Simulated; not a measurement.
# Sc3Pd: one candidate of a structure search

The task: take a trial cell of Sc3Pd to zero force and stress.

Computed with an electronic-structure code (DFT PBE, scalar-relativistic, plane waves, PAW, unless a step's input says otherwise).

2 further runs of the same task are left out: 1 that didn't finish, 1 set aside as unsound or not needed.

## 1. The starting structure

Symmetry: Pm-3m, No. 221, cubic system. Conventional cell: a = 4.198 Å, b = 4.198 Å, c = 4.198 Å, α = 90.00°, β = 90.00°, γ = 90.00°. Sc (site symmetry 4/mmm) has 8 Sc at 2.97 Å and 4 Pd at 2.97 Å as nearest neighbours. Pd (site symmetry m-3m) is surrounded by 12 Sc at 2.97 Å.

As a file:

```
CELL_PARAMETERS angstrom
4.19761 0.00000 0.00000
0.00000 4.19761 0.00000
0.00000 0.00000 4.19761
ATOMIC_POSITIONS crystal
Sc 0.00000 0.50000 0.50000
Sc 0.50000 0.50000 0.00000
Sc 0.50000 0.00000 0.50000
Pd 0.00000 0.00000 0.00000
```

Recipe of the guess: species swapped into a database cell of Fe3Pt (Pm-3m, No. 221), with Sc on the Fe sites and Pd on the Pt sites. Lengths come from tabulated atomic sizes and are only a guess.

## 2. Probe: one point on a coarse mesh

Contents of input.yaml:

```yaml
crystal:
  lattice:
    - [4.19760895, 0.0, 0.0]
    - [0.0, 4.19760895, 0.0]
    - [0.0, 0.0, 4.19760895]
  atoms:
    - { symbol: Sc, position: [0.0, 0.5, 0.5] }
    - { symbol: Sc, position: [0.5, 0.5, 0.0] }
    - { symbol: Sc, position: [0.5, 0.0, 0.5] }
    - { symbol: Pd, position: [0.0, 0.0, 0.0] }
basis:
  ecutwfc: 420
kpoints:
  mp_grid: { grid: [4, 4, 4] }
hamiltonian:
  xc: pbe
scf:
  occupations: { method: gaussian, width: 0.1 }
  lower_state_search: "off"
output:
  forces: true
  stress: true
  eigenvalues: true
```

Launch:

```
$ dft run input.yaml --threads 1 --pin off --max-ram 2048MiB --backend cpu --events-out ev --progress --plain --runs-dir out
```

Log, cut to the lines that bear on the results:

```text
Warning: RAYON_NUM_THREADS=1 ignored (pool sized by the plan → 1); use --threads N
[...]
Pseudopotentials: kind: paw
Pseudopotential: Sc, paw, valence charge 11, recommended cutoff 420 eV (normal), Sc.paw
Pseudopotential: Pd, paw, valence charge 18, recommended cutoff 420 eV (normal), Pd.paw
Functional definition: PBE
[...]
Crystal: 4 atoms, lattice volume = 73.962 Å³
Basis set: ecut = 420 eV, 1419 PW (Γ), exchange–correlation on 60×60×60 points (8 copies of the dense FFT grid, shifted against one another)
Bands: 31, of which v1, the nominal top of the filled ones, is band 26 counted from 1 (25 counted from 0)
Symmetry: 48 space group operations
Space group: Pm-3m (ITA 221), of the structure as read, at distance tolerance 4.2e-5 Å
k-points: 10 of 64
[...]
SCF iter   1: F=—  HF=-13381.243423 eV  |F-HF|=—  |Δ(HF+E_count)|=         —  Δρ=5.56e-3  dr2=3.43e-2  ethr=1.77e-3  ⟨swp⟩=4.0  Hψ=1055  notcnv=0
[...]
SCF iter   7: F=-13381.237436 eV  HF=-13381.237436 eV  |F-HF|=2.30e-9  |Δ(HF+E_count)|=   6.70e-9  Δρ=2.67e-6  dr2=6.16e-9  ethr=1.96e-10  ⟨swp⟩=5.2  Hψ=948  notcnv=0
[...]
SCF converged after 7 iterations
Free energy (F): -13381.237436 eV
[...]
E sigma→0 (E₀):  -13381.223047 eV
Entropy (-TS):   -0.028779 eV (-7.195 meV/atom)
Fermi energy:    13.825532 eV
[...]
--- Forces (eV/Å), atoms counted from 1 ---
  atom   1  Sc     0.00000000    -0.00000000    -0.00000000
  atom   2  Sc     0.00000000     0.00000000     0.00000000
  atom   3  Sc     0.00000000    -0.00000000     0.00000000
  atom   4  Pd    -0.00000000     0.00000000     0.00000000
[...]
--- Stress (GPa, compression-positive) ---
       11.053449      -0.000000       0.000000
       -0.000000      11.053449       0.000000
        0.000000       0.000000      11.053449
  P = ⅓ Tr σ = 11.0534 GPa (110.534 kbar)
--- Band table (eV; the first three rows and the last of 10) ---
[...]
```

Wall time 1.6 s (1 thread of Arm Neoverse V1, shared host); peak memory 0.32 GiB.

From the probe: pressure 11.1 GPa, largest force 0.00 eV/Å, gap on this mesh none (metal). A guess like this is first relaxed loosely on the coarse mesh.

## 3. Rough relaxation on the coarse mesh

input.yaml, as its differences from that of step 2:

```diff
@@ -23 +23,6 @@
   eigenvalues: true
+relax:
+  adjacent_minimum: "off"
+  f_tol: 0.04
+  max_steps: 70
+  cell: { stress_tol: 0.4 }
```

Launch:

```
$ dft run input.yaml --threads 1 --pin off --max-ram 2048MiB --backend cpu --events-out ev --progress --plain --runs-dir out
```

Log:

```text
Warning: RAYON_NUM_THREADS=1 ignored (pool sized by the plan → 1); use --threads N
Engine: dft, aarch64-unknown-linux-gnu
Pseudopotentials: kind: paw
Pseudopotential: Sc, paw, valence charge 11, recommended cutoff 420 eV (normal), Sc.paw
Pseudopotential: Pd, paw, valence charge 18, recommended cutoff 420 eV (normal), Pd.paw
Functional definition: PBE
  parameter kappa = 0.804
  parameter beta = 0.06672455060314922
  exchange = pbe_x(kappa = kappa, mu = beta*pi^2/3)
  correlation = pbe_c(beta = beta)
Crystal: 4 atoms, lattice volume = 73.962 Å³
Basis set: ecut = 420 eV, 1419 PW (Γ), exchange–correlation on 60×60×60 points (8 copies of the dense FFT grid, shifted against one another)
Bands: 31, of which v1, the nominal top of the filled ones, is band 26 counted from 1 (25 counted from 0)
Symmetry: 48 space group operations
Space group: Pm-3m (ITA 221), of the structure as read, at distance tolerance 4.2e-5 Å
k-points: 10 of 64
Non-local potential: Sc, projectors of the file, l = 0: 3, l = 1: 2, l = 2: 3, l = 3: 1
Non-local potential: Pd, projectors of the file, l = 0: 2, l = 1: 2, l = 2: 2, l = 3: 1
PAW form: soft (Blöchl's): semilocal exchange-correlation on the pseudo side does not see the compensation charge
PAW one-centre angular grid: Sc, 590 points (default); XC on 64 Gauss nodes
PAW one-centre angular grid: Pd, 590 points (default); XC on 64 Gauss nodes
Initial density: superposition of atomic densities (neutral atoms: chi_scale 0, normalization atom), corrected by the library's trained network
Initial wavefunctions: pseudopotential atomic-orbital guess
Functional: x = pbe(κ = 0.804, μ = 0.2195149727645171), c = pbe(β = 0.06672455060314922)
SCF iter   1: F=—  HF=-13381.243423 eV  |F-HF|=—  |Δ(HF+E_count)|=         —  Δρ=5.56e-3  dr2=3.43e-2  ethr=1.77e-3  ⟨swp⟩=4.0  Hψ=1055  notcnv=0
preconditioner: auto → Resta (q_TF=auto, 2.564 Å⁻¹)  ε∞=28.3  [insulator: Δε(μ)=0.126 eV  Ē_g=3.605 eV  σ=0.100 eV  W_gap=0.63  n_scr=18 (ndim 8)  ℏωp=18.8 eV  f_vac=0.000  D(μ)=4.59/eV (n_scr^D=56)  ε∞_Penn≈28.3]
SCF iter   2: F=—  HF=-13381.238674 eV  |F-HF|=—  |Δ(HF+E_count)|=   4.75e-3  Δρ=3.05e-3  dr2=6.07e-3  ethr=6.73e-5  ⟨swp⟩=1.7  Hψ=397  notcnv=0
SCF iter   3: F=—  HF=-13381.237867 eV  |F-HF|=—  |Δ(HF+E_count)|=   8.08e-4  Δρ=1.34e-3  dr2=2.40e-3  ethr=1.19e-5  ⟨swp⟩=2.0  Hψ=368  notcnv=0
SCF iter   4: F=—  HF=-13381.237589 eV  |F-HF|=—  |Δ(HF+E_count)|=   2.78e-4  Δρ=3.67e-4  dr2=7.72e-5  ethr=4.71e-6  ⟨swp⟩=2.0  Hψ=390  notcnv=0
SCF iter   5: F=—  HF=-13381.237437 eV  |F-HF|=—  |Δ(HF+E_count)|=   1.52e-4  Δρ=7.96e-5  dr2=7.81e-6  ethr=1.51e-7  ⟨swp⟩=2.0  Hψ=395  notcnv=0
SCF iter   6: F=—  HF=-13381.237436 eV  |F-HF|=—  |Δ(HF+E_count)|=   6.46e-7  Δρ=1.54e-5  dr2=1.61e-7  ethr=1.53e-8  ⟨swp⟩=2.0  Hψ=388  notcnv=0
SCF iter   7: F=-13381.237436 eV  HF=-13381.237436 eV  |F-HF|=2.30e-9  |Δ(HF+E_count)|=   6.70e-9  Δρ=2.67e-6  dr2=6.16e-9  ethr=1.96e-10  ⟨swp⟩=5.2  Hψ=948  notcnv=0
SCF 1 converged in 7 iterations: F = -13381.237436 eV  dr2 = 6.16e-9
relax step   1: F+E_penalty+E_count = -13381.23743632 eV  Δ(F+E_penalty+E_count) = +0.000e0 eV  max|allowed force component| = 2.922e-29 eV/Å  Δτ_max = 0.0000 Å  P = +11.053 GPa  Ω = 73.962 Å³  (7 SCF iters, dr2 threshold 1.00e-7 eV, accepted)
Crystal: 4 atoms, lattice volume = 85.314 Å³
Basis set: ecut = 420 eV, 1743 PW (Γ), exchange–correlation on 60×60×60 points (8 copies of the dense FFT grid, shifted against one another)
Initial density: handed on by an earlier stage of this run
Initial wavefunctions: those handed on with the density
SCF iter   1: F=—  HF=-13382.062479 eV  |F-HF|=—  |Δ(HF+E_count)|=         —  Δρ=4.16e-2  dr2=3.43e0  ethr=3.10e-3  ⟨swp⟩=7.6  Hψ=1220  notcnv=0
preconditioner: auto → Resta (q_TF=auto, 2.504 Å⁻¹)  ε∞=22.2  [insulator: Δε(μ)=0.119 eV  Ē_g=3.804 eV  σ=0.100 eV  W_gap=0.59  n_scr=26 (ndim 8)  ℏωp=17.5 eV  f_vac=0.000  D(μ)=5.79/eV (n_scr^D=80)  ε∞_Penn≈22.2]
SCF iter   2: F=—  HF=-13381.573566 eV  |F-HF|=—  |Δ(HF+E_count)|=   4.89e-1  Δρ=2.28e-2  dr2=3.27e-1  ethr=3.10e-3  ⟨swp⟩=2.2  Hψ=540  notcnv=0  defer=2
preconditioner: auto → Kerker (q_TF=auto, 2.504 Å⁻¹)  [metal: Δε(μ)=0.069 eV  Ē_g=3.094 eV  σ=0.100 eV  W_gap=0.37  n_scr=26 (ndim 8)  ℏωp=17.5 eV  f_vac=0.000  D(μ)=5.75/eV (n_scr^D=56)]
SCF iter   3: F=—  HF=-13381.528037 eV  |F-HF|=—  |Δ(HF+E_count)|=   4.55e-2  Δρ=6.81e-3  dr2=8.35e-2  ethr=6.41e-4  ⟨swp⟩=2.0  Hψ=522  notcnv=0  defer=3
SCF iter   4: F=—  HF=-13381.511625 eV  |F-HF|=—  |Δ(HF+E_count)|=   1.64e-2  Δρ=3.67e-3  dr2=1.24e-2  ethr=1.64e-4  ⟨swp⟩=2.0  Hψ=397  notcnv=0  defer=3
SCF iter   5: F=—  HF=-13381.510157 eV  |F-HF|=—  |Δ(HF+E_count)|=   1.47e-3  Δρ=6.69e-4  dr2=3.03e-4  ethr=2.43e-5  ⟨swp⟩=2.0  Hψ=406  notcnv=0  defer=3
SCF iter   6: F=—  HF=-13381.510025 eV  |F-HF|=—  |Δ(HF+E_count)|=   1.32e-4  Δρ=2.19e-4  dr2=9.68e-5  ethr=5.95e-7  ⟨swp⟩=2.0  Hψ=552  notcnv=0  defer=3
SCF iter   7: F=—  HF=-13381.510013 eV  |F-HF|=—  |Δ(HF+E_count)|=   1.17e-5  Δρ=4.14e-5  dr2=1.30e-6  ethr=1.90e-7  ⟨swp⟩=2.0  Hψ=382  notcnv=0  defer=3
SCF iter   8: F=-13381.510013 eV  HF=-13381.510013 eV  |F-HF|=2.65e-8  |Δ(HF+E_count)|=   1.56e-7  Δρ=7.10e-6  dr2=6.08e-8  ethr=7.84e-10  ⟨swp⟩=6.1  Hψ=1174  notcnv=0
SCF 2 converged in 8 iterations: F = -13381.510013 eV  dr2 = 6.08e-8
relax step   2: F+E_penalty+E_count = -13381.51001281 eV  Δ(F+E_penalty+E_count) = -2.726e-1 eV  max|allowed force component| = 6.133e-29 eV/Å  Δτ_max = 0.0000 Å  P = -1.852 GPa  Ω = 85.314 Å³  energy of the carried Pulay correction = -2.711e-3 eV  (8 SCF iters, dr2 threshold 4.00e-7 eV, accepted)
Crystal: 4 atoms, lattice volume = 83.476 Å³
Basis set: ecut = 420 eV, 1647 PW (Γ), exchange–correlation on 60×60×60 points (8 copies of the dense FFT grid, shifted against one another)
iter 1 solved again at ethr=1.96e-4 eV; its pass at ethr=3.10e-3 eV (dr2=1.00e-1 eV) is discarded
SCF iter   1: F=—  HF=-13381.535541 eV  |F-HF|=—  |Δ(HF+E_count)|=         —  Δρ=7.30e-3  dr2=9.82e-2  ethr=1.96e-4  ⟨swp⟩=1.0  Hψ=1544  notcnv=0
preconditioner: auto → Kerker (q_TF=auto, 2.513 Å⁻¹)  [metal: Δε(μ)=0.035 eV  Ē_g=3.125 eV  σ=0.100 eV  W_gap=0.19  n_scr=26 (ndim 8)  ℏωp=17.7 eV  f_vac=0.000  D(μ)=6.79/eV (n_scr^D=80)]
SCF iter   2: F=—  HF=-13381.525134 eV  |F-HF|=—  |Δ(HF+E_count)|=   1.04e-2  Δρ=2.31e-3  dr2=1.32e-2  ethr=1.93e-4  ⟨swp⟩=2.0  Hψ=337  notcnv=0
SCF iter   3: F=—  HF=-13381.523292 eV  |F-HF|=—  |Δ(HF+E_count)|=   1.84e-3  Δρ=7.37e-4  dr2=1.07e-3  ethr=2.59e-5  ⟨swp⟩=2.0  Hψ=354  notcnv=0
SCF iter   4: F=—  HF=-13381.523110 eV  |F-HF|=—  |Δ(HF+E_count)|=   1.82e-4  Δρ=1.53e-4  dr2=1.29e-5  ethr=2.09e-6  ⟨swp⟩=2.0  Hψ=401  notcnv=0
SCF iter   5: F=—  HF=-13381.522952 eV  |F-HF|=—  |Δ(HF+E_count)|=   1.58e-4  Δρ=3.43e-5  dr2=7.56e-7  ethr=2.53e-8  ⟨swp⟩=3.0  Hψ=579  notcnv=0
SCF iter   6: F=-13381.522952 eV  HF=-13381.522952 eV  |F-HF|=2.46e-10  |Δ(HF+E_count)|=   1.61e-7  Δρ=5.98e-6  dr2=2.48e-8  ethr=7.84e-10  ⟨swp⟩=4.4  Hψ=976  notcnv=0
SCF 3 converged in 6 iterations: F = -13381.522952 eV  dr2 = 2.48e-8
relax step   3: F+E_penalty+E_count = -13381.52295195 eV  Δ(F+E_penalty+E_count) = -1.294e-2 eV  max|allowed force component| = 8.152e-30 eV/Å  Δτ_max = 0.0000 Å  P = -0.304 GPa  Ω = 83.476 Å³  energy of the carried Pulay correction = -2.298e-3 eV  (6 SCF iters, dr2 threshold 4.00e-7 eV, accepted)
Initial wavefunctions: pseudopotential atomic-orbital guess (no wavefunctions were taken with the density)
iter 1 solved again at ethr=1.42e-7 eV; its pass at ethr=3.10e-3 eV (dr2=7.22e-5 eV) is discarded
SCF iter   1: F=—  HF=-13381.524834 eV  |F-HF|=—  |Δ(HF+E_count)|=         —  Δρ=2.93e-4  dr2=4.36e-6  ethr=1.42e-7  ⟨swp⟩=2.9  Hψ=1742  notcnv=0
preconditioner: auto → Kerker (q_TF=auto, 2.513 Å⁻¹)  [metal: Δε(μ)=0.062 eV  Ē_g=3.209 eV  σ=0.100 eV  W_gap=0.34  n_scr=26 (ndim 8)  ℏωp=17.7 eV  f_vac=0.000  D(μ)=6.49/eV (n_scr^D=80)]
SCF iter   2: F=—  HF=-13381.524806 eV  |F-HF|=—  |Δ(HF+E_count)|=   2.85e-5  Δρ=1.51e-4  dr2=1.20e-6  ethr=8.55e-9  ⟨swp⟩=2.1  Hψ=523  notcnv=0
SCF iter   3: F=—  HF=-13381.524851 eV  |F-HF|=—  |Δ(HF+E_count)|=   4.46e-5  Δρ=8.28e-6  dr2=1.07e-8  ethr=2.35e-9  ⟨swp⟩=2.3  Hψ=524  notcnv=0
iter 4 did not close the SCF: its close was put off for the readings that it lacked (scf_convergence_deferred on its scf_iter line)
SCF iter   4: F=-13381.524851 eV  HF=-13381.524851 eV  |F-HF|=1.66e-9  |Δ(HF+E_count)|=   4.12e-8  Δρ=1.52e-6  dr2=1.24e-9  ethr=2.09e-11  ⟨swp⟩=2.0  Hψ=400  notcnv=0
iter 5 did not close the SCF: its close was put off for the readings that it lacked (scf_convergence_deferred on its scf_iter line)
SCF iter   5: F=-13381.524851 eV  HF=-13381.524851 eV  |F-HF|=1.86e-10  |Δ(HF+E_count)|=   1.93e-9  Δρ=5.74e-7  dr2=3.85e-10  ethr=2.43e-12  ⟨swp⟩=2.0  Hψ=375  notcnv=0
SCF iter   6: F=-13381.524851 eV  HF=-13381.524851 eV  |F-HF|=3.64e-12  |Δ(HF+E_count)|=  2.55e-11  Δρ=1.03e-7  dr2=1.22e-11  ethr=1.00e-12  ⟨swp⟩=2.0  Hψ=909  notcnv=0
SCF 4 converged in 6 iterations: F = -13381.524851 eV  dr2 = 1.22e-11
relax step   4: F+E_penalty+E_count = -13381.52485062 eV  Δ(F+E_penalty+E_count) = -1.899e-3 eV  max|allowed force component| = 1.003e-29 eV/Å  Δτ_max = 0.0000 Å  P = -0.309 GPa  Ω = 83.476 Å³  stress off target by 3.09e-1 GPa  SCF on the basis re-selected at this cell (its energy is not comparable with the rows above)  (6 SCF iters)
basis re-selected at this cell: Δ(F+E_penalty+E_count) = -1.899e-3 eV, ΔP = -0.005 GPa vs the last step (what re-selecting the basis moved, of the pressure what is left beyond the Pulay correction that the steps carried, after the strain that the cell walked since its last selection, with what the two solves' SCF thresholds leave and, on support functions, any second-order correction that the steps lacked; it is no measure of the basis error at this ecutwfc). This SCF's stress stands 3.09e-1 GPa from its target on what of the cell is left free (relax.cell.stress_tol is 4.00e-1 GPa) and its largest allowed force component is 1.00e-29 eV/Å (relax.f_tol is 4.00e-2 eV/Å): within both
SCF converged after 6 iterations
Free energy (F): -13381.524851 eV
Harris-Foulkes:  -13381.524851 eV  (|F-HF|=3.64e-12)
Internal energy: -13381.492383 eV  (E = F + TS)
E sigma→0 (E₀):  -13381.508617 eV
Entropy (-TS):   -0.032468 eV (-8.117 meV/atom)
Fermi energy:    12.026514 eV
--- Per-component energies (eV) ---
  E_band       = -706.030459
  E_kinetic    = 1296.066457
  E_local      = -4802.087076  (includes V_loc(G=0)·N_el)
  E_nonlocal   = 464.821972
  E_hartree    = 1806.063587
  E_xc         = -482.507483
  E_vxc        = -600.147692  (∫ρ·V_xc dr)
  E_paw        = -6615.918754  (= ΣΔE_a)
  E_vpaw       = -676.811479  (= ΣTr[D̂ρ^β])
  E_aug_tail   = 0.000215  (compensation charges beyond the density's cutoff)
  E_ewald      = -5047.931301
  E_smearing   = -0.032468  (= −TS)
  E_closure    = -0.000000  (closes the sum)
  Σ components = -13381.524851   (vs F -13381.524851, Δ=0.00e0)
--- Forces (eV/Å), atoms counted from 1 ---
  atom   1  Sc    -0.00000000    -0.00000000     0.00000000
  atom   2  Sc     0.00000000     0.00000000     0.00000000
  atom   3  Sc     0.00000000     0.00000000     0.00000000
  atom   4  Pd    -0.00000000     0.00000000    -0.00000000
  max |Σ_I F_I| component: 1.57e-29 eV/Å
--- Stress (GPa, compression-positive) ---
       -0.308572      -0.000000       0.000000
        0.000000      -0.308572      -0.000000
        0.000000      -0.000000      -0.308572
  P = ⅓ Tr σ = -0.3086 GPa (-3.086 kbar)
--- Band table (eV; the first three rows and the last of 10) ---
  k-point 0: bands = ["-72.5315", "-38.2270", "-38.2270", "-38.2270", "-37.5675", "-37.4528", "-37.4528", "-16.3739", "-16.3739", "-16.3739", "-16.0842", "-16.0842", "-16.0842", "-15.9398", "-15.9398", "-15.9398", "6.2164", "8.4151", "8.4151", "8.8774", "8.8774", "8.8774", "9.6491", "12.1949", "12.1949", "12.1949", "12.8449", "12.8449", "14.2988", "14.2988", "14.2988"]
  k-point 1: bands = ["-72.5315", "-38.2287", "-38.2269", "-38.2269", "-37.5516", "-37.4669", "-37.4526", "-16.3395", "-16.3395", "-16.3173", "-16.0980", "-16.0980", "-16.0891", "-16.0106", "-15.9626", "-15.9626", "6.7952", "8.5949", "8.6157", "8.9630", "9.0071", "9.0071", "9.8895", "11.7456", "12.0967", "12.1796", "12.1796", "13.0976", "13.4088", "13.4088", "13.8075"]
  k-point 2: bands = ["-72.5315", "-38.2304", "-38.2269", "-38.2269", "-37.5260", "-37.4909", "-37.4525", "-16.2937", "-16.2937", "-16.1767", "-16.1654", "-16.1246", "-16.1246", "-16.0940", "-15.9839", "-15.9839", "7.9517", "8.4980", "8.7842", "9.0559", "9.1616", "9.1616", "9.8028", "10.8557", "11.9596", "11.9596", "11.9867", "13.2979", "13.2979", "13.6099", "13.6796"]
  k-point 9: bands = ["-72.5315", "-38.2274", "-38.2274", "-38.2274", "-37.4902", "-37.4902", "-37.4902", "-16.5468", "-16.3208", "-16.3208", "-16.3208", "-15.9659", "-15.9659", "-15.9394", "-15.9394", "-15.9394", "8.4705", "8.4705", "8.4705", "9.2220", "9.4991", "9.4991", "11.6269", "11.6269", "11.6269", "12.3941", "12.3941", "12.3941", "12.4470", "13.3633", "13.3633"]
--- Relaxed structure (3 steps of the walk, 3 accepted, 1 SCFs on fresh bases) ---
  F+E_penalty+E_count = -13381.52485062 eV   max|allowed force component| = 1.003e-29 eV/Å   (the final SCF, on the basis selected at the relaxed cell)
  cell:  # Å, volume = 83.4764 Å³
    - [4.370399773656818, -1.765435782354966e-33, 7.0617431294198645e-34]
    - [-2.279017100858229e-33, 4.370399773656818, -1.6049416203226964e-34]
    - [1.0271626370065257e-33, -2.2469182684517753e-34, 4.370399773656818]
  atoms:
    - { symbol: Sc, position: [2.389666414648277e-37, 0.5, 0.5] }
    - { symbol: Sc, position: [0.5, 0.5, 9.558665656069804e-37] }
    - { symbol: Sc, position: [0.5, -1.4337998483846196e-36, 0.5] }
    - { symbol: Pd, position: [-1.6010764974141086e-35, 4.779332827676286e-37, -9.558665656130648e-37] }
```

Wall time 7.6 s (1 thread of Arm Neoverse V1, shared host); peak memory 0.34 GiB.

The steps of the relaxation:

| step | energy from step 1 (eV/cell) | largest force component (eV/Å) | pressure (GPa) | volume (Å³) |
| --- | --- | --- | --- | --- |
| 1 | 0.0000 | 0.0000 | 11.05 | 73.96 |
| 2 | -0.2726 | 0.0000 | -1.85 | 85.31 |
| 3 | -0.2855 | 0.0000 | -0.30 | 83.48 |
| 4 | -0.2874 | 0.0000 | -0.31 | 83.48 |

Step 1 is the start. Step 4 repeats the geometry before it on a plane-wave basis chosen anew for that cell, so its energy need not be comparable with the rows above.

|  | before | after | change |
| --- | --- | --- | --- |
| a (Å) | 4.198 | 4.370 | +4.1 % |
| b (Å) | 4.198 | 4.370 | +4.1 % |
| c (Å) | 4.198 | 4.370 | +4.1 % |
| volume (Å³/atom) | 18.49 | 20.87 | +12.9 % |
| shortest distance (Å) | 2.968 | 3.090 | +4.1 % |
| space group (0.01 Å) | Pm-3m | Pm-3m | same |

Forces and stress were held to the start's 48 operations: a distortion of lower symmetry was not tested.

(Continued in part 2 of 2.)
